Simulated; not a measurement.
# CHFOSSi: a spread of methods and bases

Aim: run CHFOSSi under a spread of inputs, and see what each costs and gives.

Computed with an electronic-structure code, Gaussian basis. Level: the settings change from run to run.

**1. The molecule**

An earlier PBE0-D4 in a triple-zeta def2 set relaxation fixed the geometry.

6 atoms, charge 0, spin multiplicity 1.

Atoms are counted from 1 here; the program's logs count them from 0.

Bond lengths: O1–C2 1.124 Å, C2–Si4 1.999 Å, S3–Si4 1.962 Å, Si4–F5 1.591 Å, Si4–H6 1.476 Å. Angles: O1–C2–Si4 165.2°, C2–Si4–S3 91.1°, C2–Si4–F5 99.4°, C2–Si4–H6 102.1°, S3–Si4–F5 123.9°, S3–Si4–H6 126.6°, F5–Si4–H6 104.8°.

Geometry (Å):

```
O     0.4568   -2.3032    0.2417
C     0.4170   -1.1812    0.1912
S    -1.9307    0.1721   -0.6216
Si   -0.1358    0.7246   -0.0521
F     1.0054    1.2016   -1.0531
H     0.2293    1.3220    1.2476
```

**2. B97M-V/x2c-TZVPPall**

This run has coordinates scaled by 0.96.

Input file in.yaml:

```yaml
crystal:
  periodic: [false, false, false]
  atoms:
    - {symbol: O, position_ang: [0.438483, -2.211061, 0.232049]}
    - {symbol: C, position_ang: [0.400274, -1.133909, 0.183571]}
    - {symbol: S, position_ang: [-1.853444, 0.165238, -0.596731]}
    - {symbol: Si, position_ang: [-0.130350, 0.695618, -0.050010]}
    - {symbol: F, position_ang: [0.965199, 1.153560, -1.010963]}
    - {symbol: H, position_ang: [0.220159, 1.269116, 1.197731]}
basis:
  gaussian: {orbitals: x2c-TZVPPall}
hamiltonian: {xc: {name: B97M-V}}
```

Launch:

```
dft run in.yaml --threads 2 --pin off --events-out ev --progress --plain --max-ram 4352MiB
```

The program printed:

```text
Functional definition: B97M-V
  name "B97M-V"
  cite "Mardirossian & Head-Gordon, J. Chem. Phys. 142, 074111 (2015) doi:10.1063/1.4907719"
  cite "Becke, J. Chem. Phys. 107, 8554 (1997) doi:10.1063/1.475007"
  cite "Vydrov & Van Voorhis, J. Chem. Phys. 133, 244103 (2010) doi:10.1063/1.3521275"
  # Of w^i u^j: cxij and so on, Table III.
  parameter cx00 = 1.000
  parameter cx01 = 1.308
  parameter cx02 = 1.901
  parameter cx10 = 0.416
  parameter cx11 = 3.070
  parameter css00 = 1.000
  parameter css02 = -1.855
  parameter css10 = -5.668
  parameter css32 = -20.497
  parameter css42 = -20.364
  parameter cos00 = 1.000
  parameter cos01 = 1.573
  parameter cos03 = -6.298
  parameter cos10 = 2.535
  parameter cos32 = -6.427
  parameter b = 6.0
  parameter c = 0.01
  gx(w, u) = cx00 + cx01*u + cx02*u^2 + (cx10 + cx11*u)*w
  gss(w, u) = css00 + css02*u^2 + css10*w + (css32*w^3 + css42*w^4)*u^2
  gos(w, u) = cos00 + cos01*u + cos03*u^3 + cos10*w + cos32*w^3*u^2
  exchange = spin_sum(e_x_unif_s*gx(b97_w, b97_u_x))
  correlation = spin_sum(e_c_pw_mod_same_spin*gss(b97_w, b97_u_same))
      + integral(e_c_pw_mod_opposite_spin*gos(b97_w_opposite, b97_u_opposite)) + vv10(b, c)
1140 factors; their error is unknown
mean field evaluation 1: about -24574.6123 eV, gradient 4.7e1 eV
mean field evaluation 2: about -24570.7195 eV, gradient 6.9e1 eV
mean field evaluation 4: about -24578.2492 eV, gradient 5.1e0 eV
mean field evaluation 8: about -24578.2941 eV, gradient 1.0e-1 eV
mean field evaluation 16: about -24578.2750 eV, gradient 3.1e-4 eV
mean field -24578.27504003 eV, -903.2349479680 hartree, gradient 2.7e-5 eV, S^2 0.000000; 0 other end points of the search recorded, 0 dependent functions left out
reference -24578.27508774 eV, -903.2349497212 hartree; 27, 27 occupied and 164, 164 virtual orbitals, 1140 factors
Total energy: -24578.27508774 eV, -903.2349497212 hartree
Relativity: scalar
```

Wall time 9 s (2 threads of Arm Neoverse V1, shared host); peak memory 0.28 GiB.

**3. r2SCAN/6-31++G****

Options: rVV10 dispersion.

Input file in.yaml:

```yaml
crystal:
  periodic: [false, false, false]
  atoms:
    - {symbol: O, position_ang: [0.456753, -2.303189, 0.241717]}
    - {symbol: C, position_ang: [0.416952, -1.181156, 0.191220]}
    - {symbol: S, position_ang: [-1.930671, 0.172123, -0.621595]}
    - {symbol: Si, position_ang: [-0.135782, 0.724602, -0.052094]}
    - {symbol: F, position_ang: [1.005415, 1.201625, -1.053087]}
    - {symbol: H, position_ang: [0.229332, 1.321995, 1.247637]}
basis:
  gaussian: {orbitals: "6-31++G**"}
hamiltonian: {xc: {name: r2SCAN}, dispersion: rvv10}
output: {forces: true}
```

The command is unchanged.

The program printed (excerpt; [...] marks lines left out):

```text
Functional definition: r2SCAN+rVV10
  name "r2SCAN+rVV10"
  cite "Furness, Kaplan, Ning, Perdew & Sun, J. Phys. Chem. Lett. 11, 8208 (2020) doi:10.1021/acs.jpclett.0c02405"
  cite "Furness, Kaplan, Ning, Perdew & Sun, J. Phys. Chem. Lett. 11, 9248 (2020) doi:10.1021/acs.jpclett.0c03077"
  cite "Vydrov & Van Voorhis, J. Chem. Phys. 133, 244103 (2010) doi:10.1063/1.3521275"
  cite "Sabatini, Gorni & de Gironcoli, Phys. Rev. B 87, 041108(R) (2013) doi:10.1103/PhysRevB.87.041108"
  cite "Ning et al., Phys. Rev. B 106, 075422 (2022) doi:10.1103/PhysRevB.106.075422"
  parent "r2scan"
[...]
1028 factors; their error is unknown
[...]
mean field -24524.42752061 eV, -901.2560881285 hartree, gradient 4.0e-5 eV, S^2 0.000000; 0 other end points of the search recorded, 0 dependent functions left out
[...]
reference -24524.42755053 eV, -901.2560892278 hartree; 27, 27 occupied and 82, 82 virtual orbitals, 1028 factors
Total energy: -24524.42755053 eV, -901.2560892278 hartree
Atom 0 at     0.456753    -2.303189     0.241717 Å, force     0.004326    -2.349152     0.069651 eV/Å
Atom 1 at     0.416952    -1.181156     0.191220 Å, force     0.081652     2.417321    -0.038155 eV/Å
Atom 2 at    -1.930671     0.172123    -0.621595 Å, force    -0.467698    -0.050379    -0.141623 eV/Å
Atom 3 at    -0.135782     0.724602    -0.052094 Å, force    -0.252466    -0.349842     0.689580 eV/Å
Atom 4 at     1.005415     1.201625    -1.053087 Å, force     0.660435     0.300490    -0.606284 eV/Å
Atom 5 at     0.229332     1.321995     1.247637 Å, force    -0.026249     0.031562     0.026832 eV/Å
Dipole moment:     0.498349    -0.198924     0.389737 e Å
```

Wall time 6.5 s (2 threads of Arm Neoverse V1, shared host).

Largest force 2.419 eV/Å, dipole 3.19 D.

**4. BLYP/6-31G**

Set apart from the defaults: a grid of angular degree 23, relativity set to none.

in.yaml: that of step 3 with these lines changed.

```diff
@@ -10,4 +10,4 @@
 basis:
-  gaussian: {orbitals: "6-31++G**"}
-hamiltonian: {xc: {name: r2SCAN}, dispersion: rvv10}
+  gaussian: {orbitals: 6-31G, final_grid: {core_spheres: 8, valence_spheres: 7, degree: 23}}
+hamiltonian: {xc: {name: BLYP}, pseudopotentials: {relativity: none}}
 output: {forces: true}
```

The command is unchanged.

The program printed (excerpt; [...] marks lines left out):

```text
Functional definition: BLYP
  name "BLYP"
  cite "Becke, Phys. Rev. A 38, 3098 (1988) doi:10.1103/PhysRevA.38.3098"
  cite "Lee, Yang & Parr, Phys. Rev. B 37, 785 (1988) doi:10.1103/PhysRevB.37.785"
[...]
590 factors; integrals over basis functions are off by at most 1.9e-4 eV
[...]
mean field -24525.50047992 eV, -901.2955186559 hartree, gradient 7.8e-5 eV, S^2 0.000000; 0 other end points of the search recorded, 0 dependent functions left out
[...]
reference -24525.50075175 eV, -901.2955286453 hartree; 27, 27 occupied and 28, 28 virtual orbitals, 590 factors
Total energy: -24525.50075175 eV, -901.2955286453 hartree
Atom 0 at     0.456753    -2.303189     0.241717 Å, force     0.107194    -5.611336     0.213491 eV/Å
Atom 1 at     0.416952    -1.181156     0.191220 Å, force     0.340217     5.016944    -0.042987 eV/Å
Atom 2 at    -1.930671     0.172123    -0.621595 Å, force    -3.382452    -0.784439    -1.095038 eV/Å
Atom 3 at    -0.135782     0.724602    -0.052094 Å, force    -0.335067    -0.201321     3.235962 eV/Å
Atom 4 at     1.005415     1.201625    -1.053087 Å, force     3.134032     1.338851    -2.762558 eV/Å
Atom 5 at     0.229332     1.321995     1.247637 Å, force     0.136077     0.241302     0.451131 eV/Å
Dipole moment:     0.480541    -0.198376     0.475226 e Å
```

Wall time 0.75 s (2 threads of Arm Neoverse V1, shared host).

Largest force 5.616 eV/Å, dipole 3.38 D.

**5. r2SCAN0/def2-SVP**

Set apart from the defaults: high accuracy.

in.yaml: that of step 4 with these lines changed.

```diff
@@ -10,4 +10,4 @@
 basis:
-  gaussian: {orbitals: 6-31G, final_grid: {core_spheres: 8, valence_spheres: 7, degree: 23}}
-hamiltonian: {xc: {name: BLYP}, pseudopotentials: {relativity: none}}
-output: {forces: true}
+  gaussian: {orbitals: def2-SVP}
+hamiltonian: {xc: {name: r2SCAN0}}
+accuracy: high
```

The command is unchanged.

The program printed (excerpt; [...] marks lines left out):

```text
Functional definition: r2SCAN0
  name "r2SCAN0"
  cite "Bursch, Neugebauer, Ehlert & Grimme, J. Chem. Phys. 156, 134105 (2022) doi:10.1063/5.0086040"
  cite "Furness, Kaplan, Ning, Perdew & Sun, J. Phys. Chem. Lett. 11, 8208 (2020) doi:10.1021/acs.jpclett.0c02405"
  cite "Furness, Kaplan, Ning, Perdew & Sun, J. Phys. Chem. Lett. 11, 9248 (2020) doi:10.1021/acs.jpclett.0c03077"
  parent r2scan
[...]
1678 factors; integrals over basis functions are off by at most 3.9e-9 eV
[...]
mean field -24515.71456977 eV, -900.9358930910 hartree, gradient 7.4e-8 eV, S^2 0.000000; 0 other end points of the search recorded, 0 dependent functions left out
reference -24515.71457021 eV, -900.9358931072 hartree; 27, 27 occupied and 56, 56 virtual orbitals, 1678 factors
Total energy: -24515.71457021 eV, -900.9358931072 hartree
```

Wall time 8 s (2 threads of Arm Neoverse V1, shared host); peak memory 0.32 GiB.

**6. B97M-V/def2-SVP**

This run has high accuracy.

in.yaml: that of step 5 with these lines changed.

```diff
@@ -11,3 +11,4 @@
   gaussian: {orbitals: def2-SVP}
-hamiltonian: {xc: {name: r2SCAN0}}
+hamiltonian: {xc: {name: B97M-V}}
 accuracy: high
+output: {forces: true}
```

Same command.

The program printed (excerpt; [...] marks lines left out):

```text
Functional definition: B97M-V
  name "B97M-V"
  cite "Mardirossian & Head-Gordon, J. Chem. Phys. 142, 074111 (2015) doi:10.1063/1.4907719"
  cite "Becke, J. Chem. Phys. 107, 8554 (1997) doi:10.1063/1.475007"
  cite "Vydrov & Van Voorhis, J. Chem. Phys. 133, 244103 (2010) doi:10.1063/1.3521275"
  # Of w^i u^j: cxij and so on, Table III.
[...]
  gx(w, u) = cx00 + cx01*u + cx02*u^2 + (cx10 + cx11*u)*w
  gss(w, u) = css00 + css02*u^2 + css10*w + (css32*w^3 + css42*w^4)*u^2
  gos(w, u) = cos00 + cos01*u + cos03*u^3 + cos10*w + cos32*w^3*u^2
[...]
      + integral(e_c_pw_mod_opposite_spin*gos(b97_w_opposite, b97_u_opposite)) + vv10(b, c)
1678 factors; integrals over basis functions are off by at most 3.9e-9 eV
[...]
mean field -24514.54127771 eV, -900.8927754029 hartree, gradient 5.8e-8 eV, S^2 0.000000; 0 other end points of the search recorded, 0 dependent functions left out
[...]
reference -24514.54128184 eV, -900.8927755548 hartree; 27, 27 occupied and 56, 56 virtual orbitals, 1678 factors
Total energy: -24514.54128184 eV, -900.8927755548 hartree
Atom 0 at     0.456753    -2.303189     0.241717 Å, force    -0.028667    -1.030156     0.017039 eV/Å
Atom 1 at     0.416952    -1.181156     0.191220 Å, force     0.152470     0.968160     0.024030 eV/Å
Atom 2 at    -1.930671     0.172123    -0.621595 Å, force    -0.222077     0.001758    -0.101417 eV/Å
Atom 3 at    -0.135782     0.724602    -0.052094 Å, force    -0.625191    -0.279713     0.598980 eV/Å
Atom 4 at     1.005415     1.201625    -1.053087 Å, force     0.672054     0.289301    -0.592078 eV/Å
Atom 5 at     0.229332     1.321995     1.247637 Å, force     0.051411     0.050651     0.053446 eV/Å
Dipole moment:     0.458594    -0.202936     0.341709 e Å
```

Wall time 32 s (2 threads of Arm Neoverse V1, shared host); peak memory 0.41 GiB.

Largest force 1.031 eV/Å, dipole 2.91 D.

**7. BLYP/6-31G**

Options: D3(BJ) with three-body dispersion, high accuracy.

in.yaml: that of step 6 with these lines changed.

```diff
@@ -10,4 +10,4 @@
 basis:
-  gaussian: {orbitals: def2-SVP}
-hamiltonian: {xc: {name: B97M-V}}
+  gaussian: {orbitals: 6-31G}
+hamiltonian: {xc: {name: BLYP}, dispersion: d3bjatm}
 accuracy: high
```

The command is unchanged.

The program printed (excerpt; [...] marks lines left out):

```text
Functional definition: BLYP
  name "BLYP"
  cite "Becke, Phys. Rev. A 38, 3098 (1988) doi:10.1103/PhysRevA.38.3098"
  cite "Lee, Yang & Parr, Phys. Rev. B 37, 785 (1988) doi:10.1103/PhysRevB.37.785"
[...]
1233 factors; integrals over basis functions are off by at most 4.1e-9 eV
[...]
mean field -24525.50073680 eV, -901.2955280958 hartree, gradient 3.9e-8 eV, S^2 0.000000; 0 other end points of the search recorded, 0 dependent functions left out
[...]
reference -24525.50078547 eV, -901.2955298846 hartree; 27, 27 occupied and 28, 28 virtual orbitals, 1233 factors
Total energy: -24525.83953625 eV, -901.3079787461 hartree
Atom 0 at     0.456753    -2.303189     0.241717 Å, force     0.091135    -5.578503     0.208112 eV/Å
Atom 1 at     0.416952    -1.181156     0.191220 Å, force     0.329728     5.032310    -0.046192 eV/Å
Atom 2 at    -1.930671     0.172123    -0.621595 Å, force    -3.336851    -0.793531    -1.081226 eV/Å
Atom 3 at    -0.135782     0.724602    -0.052094 Å, force    -0.329500    -0.221349     3.232304 eV/Å
Atom 4 at     1.005415     1.201625    -1.053087 Å, force     3.116111     1.330559    -2.754422 eV/Å
Atom 5 at     0.229332     1.321995     1.247637 Å, force     0.129377     0.230514     0.441425 eV/Å
Dipole moment:     0.480540    -0.198397     0.475221 e Å
```

Wall time 3.1 s (2 threads of Arm Neoverse V1, shared host).

Largest force 5.583 eV/Å, dipole 3.38 D.

**8. B97/def2-TZVP**

Options: multiplicity 3, atoms shaken by 0.03 Å.

Input file in.yaml:

```yaml
crystal:
  periodic: [false, false, false]
  atoms:
    - {symbol: O, position_ang: [0.516701, -2.321443, 0.204390]}
    - {symbol: C, position_ang: [0.429150, -1.134218, 0.254372]}
    - {symbol: S, position_ang: [-1.914665, 0.165808, -0.634878]}
    - {symbol: Si, position_ang: [-0.083377, 0.721750, -0.054384]}
    - {symbol: F, position_ang: [0.966699, 1.167365, -1.062903]}
    - {symbol: H, position_ang: [0.261619, 1.243700, 1.268965]}
basis:
  gaussian: {orbitals: def2-TZVP}
magnetization: {spin_polarized: true, initial_magnetization: 2}
hamiltonian: {xc: {name: B97}}
output: {forces: true}
```

Launched as before.

The program printed (excerpt; [...] marks lines left out):

```text
Functional definition: B97
  name "B97"
  cite "Becke, J. Chem. Phys. 107, 8554 (1997) doi:10.1063/1.475007"
[...]
      + integral(e_c_pw_opposite_spin*poly(b97_u_opposite, cos0, cos1, cos2))
1063 factors; their error is unknown
[...]
mean field -24527.41207920 eV, -901.3657686335 hartree, gradient 9.4e-7 eV, S^2 2.007067; 4 other end points of the search recorded, 0 dependent functions left out
[...]
reference -24527.41210530 eV, -901.3657695927 hartree; 28, 26 occupied and 145, 147 virtual orbitals, 1063 factors
Total energy: -24527.41210530 eV, -901.3657695927 hartree
Atom 0 at     0.516701    -2.321443     0.204390 Å, force     0.282652     1.094517     0.022590 eV/Å
Atom 1 at     0.429150    -1.134218     0.254372 Å, force    -1.116745    -0.104801    -0.103727 eV/Å
Atom 2 at    -1.914665     0.165808    -0.634878 Å, force    -2.112059    -0.142221    -0.491172 eV/Å
Atom 3 at    -0.083377     0.721750    -0.054384 Å, force     1.508203    -3.353860     2.700301 eV/Å
Atom 4 at     0.966699     1.167365    -1.062903 Å, force     1.814946     1.801833    -2.128339 eV/Å
Atom 5 at     0.261619     1.243700     1.268965 Å, force    -0.376998     0.704532     0.000347 eV/Å
Dipole moment:    -0.251593     0.551218     0.057203 e Å
```

Wall time 52 s (2 threads of Arm Neoverse V1, shared host); peak memory 0.8 GiB.

Largest force 4.562 eV/Å, dipole 2.92 D, ⟨S²⟩ 2.007.

**9. PBEsol/STO-3G**

This run has D3(BJ) dispersion.

Input file in.yaml:

```yaml
crystal:
  periodic: [false, false, false]
  atoms:
    - {symbol: O, position_ang: [0.456753, -2.303189, 0.241717]}
    - {symbol: C, position_ang: [0.416952, -1.181156, 0.191220]}
    - {symbol: S, position_ang: [-1.930671, 0.172123, -0.621595]}
    - {symbol: Si, position_ang: [-0.135782, 0.724602, -0.052094]}
    - {symbol: F, position_ang: [1.005415, 1.201625, -1.053087]}
    - {symbol: H, position_ang: [0.229332, 1.321995, 1.247637]}
basis:
  gaussian: {orbitals: STO-3G}
hamiltonian: {xc: {name: PBEsol}, dispersion: d3bj}
output: {forces: true}
```

Launched as before.

The program printed (excerpt; [...] marks lines left out):

```text
Functional definition: PBEsol
  name "PBEsol"
  cite "Perdew et al., Phys. Rev. Lett. 100, 136406 (2008) doi:10.1103/PhysRevLett.100.136406"
  cite "Perdew, Burke & Ernzerhof, Phys. Rev. Lett. 77, 3865 (1996) doi:10.1103/PhysRevLett.77.3865"
  parent pbesol
[...]
420 factors; integrals over basis functions are off by at most 3.2e-5 eV
[...]
mean field -24170.63164031 eV, -888.2543293387 hartree, gradient 2.1e-5 eV, S^2 0.000000; 0 other end points of the search recorded, 0 dependent functions left out
[...]
reference -24170.63165385 eV, -888.2543298364 hartree; 27, 27 occupied and 7, 7 virtual orbitals, 420 factors
Total energy: -24170.69407998 eV, -888.2566239545 hartree
Atom 0 at     0.456753    -2.303189     0.241717 Å, force    -0.215727   -12.273127     0.289344 eV/Å
Atom 1 at     0.416952    -1.181156     0.191220 Å, force     0.212328    12.572932    -0.167451 eV/Å
Atom 2 at    -1.930671     0.172123    -0.621595 Å, force    -0.484619    -0.427189    -0.133056 eV/Å
Atom 3 at    -0.135782     0.724602    -0.052094 Å, force    -1.050968    -0.516179     1.425305 eV/Å
Atom 4 at     1.005415     1.201625    -1.053087 Å, force     1.553532     0.734051    -1.431675 eV/Å
Atom 5 at     0.229332     1.321995     1.247637 Å, force    -0.014547    -0.090487     0.017532 eV/Å
Dipole moment:     0.375282    -0.056802     0.181462 e Å
```

It took 0.7 s on 2 threads of Arm Neoverse V1, shared host.

Largest force 12.576 eV/Å, dipole 2.02 D.

**10. CCSD/cc-pVDZ**

Options: relativity set to none.

in.yaml: that of step 9 with these lines changed.

```diff
@@ -10,4 +10,4 @@
 basis:
-  gaussian: {orbitals: STO-3G}
-hamiltonian: {xc: {name: PBEsol}, dispersion: d3bj}
-output: {forces: true}
+  gaussian: {orbitals: cc-pVDZ}
+hamiltonian: {xc: {name: HF}, pseudopotentials: {relativity: none}}
+correlation: {method: ccsd}
```

Same command.

The program printed (excerpt; [...] marks lines left out):

```text
Functional definition: HF
  name "HF"
  cite "Fock, Z. Phys. 61, 126 (1930) doi:10.1007/BF01340294"
  parent pbe
[...]
811 factors; integrals over basis functions are off by at most 7.5e-4 eV
[...]
mean field -24470.87533546 eV, -899.2880816230 hartree, gradient 2.3e-6 eV, S^2 0.000000; 0 other end points of the search recorded, 0 dependent functions left out
13 core orbitals not correlated: weight in the atoms' cores, before any rotation towards them, 1.000 or more for the frozen orbitals, at most 0.000 for the correlated occupied ones
reference -24470.87533546 eV, -899.2880816230 hartree; 14, 14 occupied and 56, 56 virtual orbitals, 811 factors
second order -19.11551123 eV of doubles, -0.00000000 eV of singles
cycle   1  -19.00693051 eV  change    1.1e-1 eV  update   1.4e-1
[...]
cycle  11  -19.73726012 eV  change    2.7e-5 eV  update   1.5e-5
Total energy: -24490.61259558 eV, -900.0134125541 hartree
```

Wall time 2.5 s (2 threads of Arm Neoverse V1, shared host).

T1 0.018.

**11. All runs side by side**

| level | charge | multiplicity | geometry | functions | energy (eV) | time |
| --- | --- | --- | --- | --- | --- | --- |
| B97M-V/x2c-TZVPPall | 0 | 1 | scaled | 191 | -24578.275 | 9 s |
| r2SCAN/6-31++G** | 0 | 1 | relaxed | 109 | -24524.428 | 6.5 s |
| BLYP/6-31G | 0 | 1 | relaxed | 55 | -24525.501 | 0.75 s |
| r2SCAN0/def2-SVP | 0 | 1 | relaxed | 83 | -24515.715 | 8 s |
| B97M-V/def2-SVP | 0 | 1 | relaxed | 83 | -24514.541 | 32 s |
| BLYP/6-31G | 0 | 1 | relaxed | 55 | -24525.840 | 3.1 s |
| B97/def2-TZVP | 0 | 3 | shaken | 173 | -24527.412 | 52 s |
| PBEsol/STO-3G | 0 | 1 | relaxed | 34 | -24170.694 | 0.7 s |
| CCSD/cc-pVDZ | 0 | 1 | relaxed | 83 | -24490.613 | 2.5 s |

**12. Summary of results**

```
                                         quantity                 value
                                             runs                     9
                                         quickest  PBEsol/STO-3G, 0.7 s
                                          slowest   B97/def2-TZVP, 52 s
spread of total energies, same state and geometry              355.1 eV
                  dipole, same state and geometry        2.02 to 3.38 D
```

B97/def2-TZVP took 74 times as long as PBEsol/STO-3G. The jobs differ in tasks and options as well as level. At the PBE0-D4/def2-TZVP geometry and in the same state, runs without warnings or point charges leave forces up to 12.58 eV/Å (PBEsol/STO-3G). At that geometry and state the dipole changes by 67 % between the lowest and highest value.
